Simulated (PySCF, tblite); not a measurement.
# C6H12O2: geometry, infrared bands, NMR shifts, electronic excitations and core binding energies

What infrared bands, NMR shifts, electronic excitations and core binding energies should C6H12O2 (`CCCCC(=O)OC`) show?

The runs use tblite 0.8.0 and PySCF 2.14.0, with density-fitted response routines of our own; the level of theory stands in each step. All values are computed, except where a source is named. Atoms count from 0, in the outputs and in this text.

## 1. The starting structure

20 atoms, charge 0, multiplicity 1; geometry from: force field or distance geometry start.

Bonds of the start (Å): C0–C1 1.51, C1–C2 1.53, C2–C3 1.47, C3–C4 1.47, C4–O5 1.26, C4–O6 1.41, O6–C7 1.43, C0–H8 1.12, C0–H9 1.11, C0–H10 1.12, C1–H11 1.10, C1–H12 1.11, C2–H13 1.12, C2–H14 1.14, C3–H15 1.13, C3–H16 1.13, C7–H17 1.11, C7–H18 1.12, C7–H19 1.10.

## 2. Optimising the geometry with GFN2-xTB

What the job is given:

```
{"job": {"kind": "relax", "xc": "GFN2-xTB", "basis": "xTB"}, "charge": 0, "multiplicity": 1}
C     -3.077100     0.268200    -0.752700
C     -1.666900    -0.264200    -0.667600
C     -1.092800    -0.074400     0.733300
C      0.280100    -0.552000     0.937200
C      1.328800     0.055600     0.111500
O      1.118100     0.954800    -0.751000
O      2.671300    -0.353200     0.225100
C      3.688300     0.251100    -0.586500
H     -3.442200     0.564300     0.260500
H     -3.808100    -0.466400    -1.139200
H     -3.135400     1.171400    -1.417900
H     -1.010600     0.282100    -1.353700
H     -1.604400    -1.338000    -0.925700
H     -1.744800    -0.566200     1.502500
H     -1.129200     1.024700     1.031900
H      0.502200    -0.460900     2.040800
H      0.318200    -1.652800     0.689500
H      4.658000    -0.175100    -0.253300
H      3.513000     0.005400    -1.663300
H      3.628400     1.336300    -0.434000
```

On the command line:

```bash
OMP_NUM_THREADS=1 python probes_run.py task.json out
```

This one command runs all jobs of the session in turn.

**Question.** This job is followed by: GFN2-xTB harmonic vibrations, gas phase; PBE0-D3(BJ)/def2-SVP geometry optimisation, gas phase; GIAO PBE0/pcSseg-1 NMR shielding, non-relativistic, gas phase; TDDFT B3LYP/def2-SVPD, vertical, gas phase, core orbitals frozen in the response; GIAO KT2/pcSseg-1 NMR shielding, non-relativistic, gas phase; delta-SCF UKS SCAN, pcX-2 on the ionised atom, pcseg-1 elsewhere, spin-free X2C. What will the session give for the following? strongest single infrared mode (GFN2-xTB); zero-point energy (GFN2-xTB); point group; rotational constants (main isotopes); ¹³C shifts against TMS (PBE0/pcSseg-1); ¹H shifts against TMS (PBE0/pcSseg-1, means over atoms taken as alike); ¹⁷O shifts against H2O (PBE0/pcSseg-1); lowest singlet (B3LYP/def2-SVPD); brightest single state of those computed; lowest triplet; vertical ionisation energy (ΔSCF); C1s binding energies, SCAN/pcX-2; O1s binding energies, SCAN/pcX-2; range of the shift of O5.

The runs gave:

| quantity | value |
| --- | --- |
| strongest single infrared mode (GFN2-xTB) | 1779 cm⁻¹, 387 km/mol |
| zero-point energy (GFN2-xTB) | 107.7 kcal/mol |
| point group | C1 |
| rotational constants (main isotopes) | 5.13, 0.90, 0.85 GHz |
| ¹³C shifts against TMS (PBE0/pcSseg-1) | 178.5, 51.7, 34.6, 28.0, 24.7, 16.4 ppm |
| ¹H shifts against TMS (PBE0/pcSseg-1, means over atoms taken as alike) | 3.60, 2.20, 1.35, 1.13, 0.98 ppm |
| ¹⁷O shifts against H2O (PBE0/pcSseg-1) | 435.7, 188.8 ppm |
| measured, and computed on the same scale | H15 δ 2.31, 2.20; H13 δ 1.61, 1.35; H11 δ 1.33, 1.13; H8 δ 0.92, 0.98 ppm |
| lowest singlet (B3LYP/def2-SVPD) | 5.89 eV (211 nm), f = 0.001 |
| brightest single state of those computed | state 3, 7.77 eV, f = 0.069 |
| lowest triplet | 5.38 eV |
| vertical ionisation energy (ΔSCF) | 10.08 eV |
| C1s binding energies, SCAN/pcX-2 | C4 294.33, C7 292.53, C3 290.97, C2 290.52, C0 290.45, C1 290.40 eV |
| O1s binding energies, SCAN/pcX-2 | O6 539.38, O5 537.53 eV |
| range of the shift of O5 | 404.2 to 435.7 ppm |

What this shows: The optimisation took 171 steps and gained 0.790 eV; among the close pairs (by a distance rule), C4–O6 changed most, from 1.408 to 1.340 Å (GFN2-xTB). All 54 modes are real, so the xTB geometry is a minimum. The strongest single mode, at 1779 cm⁻¹, moves mainly C4 and O5. GFN2-xTB is a fitted tight-binding method: band positions and strengths are rough. Its intensities can rank the bands wrongly. C4 (ester carbonyl carbon) lies farthest downfield among carbon, at 178.5 ppm; it is a carbonyl in resonance with an O or N lone pair, the region of acids, esters and amides. At PBE0/pcSseg-1: Shielding is most anisotropic at O5 (span 731 ppm, paramagnetic term -507 ppm). Against the measured ¹H shifts the unscaled results are off by 0.16 ppm on average (signed mean -0.13, 4 signals). Vibration, temperature and solvent are missing from the calculation, and it holds one conformer, so part of the miss against the measured shifts is not the functional's. The first singlet state (HOMO→LUMO 0.97) lies at 5.89 eV and is dark; of the 10 states computed, the strongest absorption comes from state 3 at 7.77 eV. The lowest triplet lies 0.51 eV below the lowest singlet (triplets in Tamm-Dancoff, singlets in full TDDFT).

**Sources of the measured values.**

Pretsch, Buehlmann, Badertscher, Structure Determination of Organic Compounds, 4th ed. (2009) reports, for a solution: ¹H shift of H15, H16 against TMS 2.31 ppm; ¹H shift of H13, H14 against TMS 1.61 ppm; ¹H shift of H11, H12 against TMS 1.33 ppm; ¹H shift of H8, H9, H10 against TMS 0.92 ppm.

Run times: 5 of the runs behind this (PySCF; inputs of 20 atoms) needed 53 s to 11 min of wall time each (median 3.7 min), on one thread (processor not recorded). Of these: PBE0/pcSseg-1 NMR shielding, 53 s; KT2/pcSseg-1 NMR shielding, 65 s; PBE0-D3(BJ)/def2-SVP geometry optimisation, 3.7 min; TDDFT B3LYP/def2-SVPD, 11 min. Each time covers all that its run computed.
